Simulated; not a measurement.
**Sr2Tb: a trial structure relaxed**

Aim: relax a trial structure of Sr2Tb and see where it ends.

Method: DFT PBE, scalar-relativistic, plane waves, PAW; 4f electrons in the core of a trivalent norm-conserving potential.

**1. The structure to begin with**

The structure is hexagonal, space group P6/mmm (No. 191). The conventional cell has a = 5.185 Å, b = 5.185 Å, c = 3.666 Å, α = 90.00°, β = 90.00°, γ = 120.00°. Around Sr (site symmetry -6m2) lie 5 Sr at 2.99 to 3.67 Å and 6 Tb at 3.51 Å. Tb (site symmetry 6/mmm) has 12 Sr at 3.51 Å and 2 Tb at 3.67 Å in its first shell of neighbours.

Coordinates:

```xyz
3
Lattice="5.1854 0.0000 0.0000 -2.5927 4.4907 0.0000 0.0000 0.0000 3.6665" Properties=species:S:1:pos:R:3 pbc="T T T"
Sr    0.0000    2.9938    1.8332
Sr    2.5927    1.4969    1.8332
Tb    0.0000    0.0000    0.0000
```

Recipe of the guess: species swapped into a database cell of DyCd2 (P6/mmm, No. 191), with Tb on the Dy sites and Sr on the Cd sites. The dimensions are guesses.

**2. Probe: one point on a coarse mesh**

The input, input.yaml:

```yaml
crystal:
  lattice:
    - [5.18542061, 0.0, 0.0]
    - [-2.5927103, 4.49070598, 0.0]
    - [0.0, 0.0, 3.66646873]
  atoms:
    - { symbol: Sr, position: [0.33333333, 0.66666667, 0.5] }
    - { symbol: Sr, position: [0.66666667, 0.33333333, 0.5] }
    - { symbol: Tb, position: [0.0, 0.0, 0.0] }
basis:
  ecutwfc: 690
kpoints:
  mp_grid: { grid: [6, 6, 6] }
hamiltonian:
  xc: pbe
  pseudopotentials:
    kind: paw
    paw: { Tb: "pseudopotentials/pbe/nc/lanthanide_3plus/Tb.nc.paw" }
scf:
  occupations: { method: gaussian, width: 0.1 }
  lower_state_search: "off"
output:
  forces: true
  stress: true
  eigenvalues: true
```

Run with:

```bash
$ dft run input.yaml --threads 1 --pin off --max-ram 2560MiB --backend cpu --events-out ev --progress --plain --runs-dir out
```

Output, shortened:

```text
Warning: RAYON_NUM_THREADS=1 ignored (pool sized by the plan → 1); use --threads N
Tb: read from a norm-conserving record beside PAW files; such a site has no one-centre terms, and under a hybrid no exact exchange with its core (scaled_semilocal), whatever hamiltonian.pseudopotentials.frozen_core_exchange says
[...]
Pseudopotentials: kind: paw
Pseudopotential: Sr, paw, valence charge 10, recommended cutoff 420 eV (normal), Sr.paw
Pseudopotential: Tb, nc, valence charge 11, recommended cutoff 680.284656 eV (normal), <dir>
Functional definition: PBE
[...]
Crystal: 3 atoms, lattice volume = 85.378 Å³
Basis set: ecut = 690 eV, 3555 PW (Γ), exchange–correlation on 90×90×64 points (8 copies of the dense FFT grid, shifted against one another)
[...]
E sigma→0 (E₀):  -8246.111898 eV
Entropy (-TS):   -0.020185 eV (-6.728 meV/atom)
Fermi energy:    11.201702 eV
[...]
--- Forces (eV/Å), atoms counted from 1 ---
  atom   1  Sr    -0.00000000     0.00000000     0.00000000
  atom   2  Sr     0.00000000    -0.00000000     0.00000000
  atom   3  Tb     0.00000000     0.00000000     0.00000000
[...]
--- Stress (GPa, compression-positive) ---
       19.042755      -0.000000       0.000000
       -0.000000      19.042755       0.000000
        0.000000       0.000000       6.954681
  P = ⅓ Tr σ = 15.0134 GPa (150.134 kbar)
--- Band table (eV; the first three rows and the last of 28) ---
  k-point 0: bands = ["-34.4269", "-24.2760", "-23.8269", "-11.2708", "-11.2708", "-11.0251", "-7.0258", "-7.0258", "-6.0340", "-5.6246", "-5.6246", "-5.6224", "6.9316", "9.8765", "12.1030", "12.1030", "12.5756", "12.5756", "13.5273", "13.7773"]
[...]
```

Run time: 7.6 s. Hardware: 1 thread of Intel Xeon at 2.70GHz, shared host; peak memory 0.4 GiB.

Read-out: pressure 15.0 GPa, largest force 0.00 eV/Å, gap on this mesh none (metal). A guess like this is first relaxed loosely on the coarse mesh.

(Part 1 of 3 ends here.)
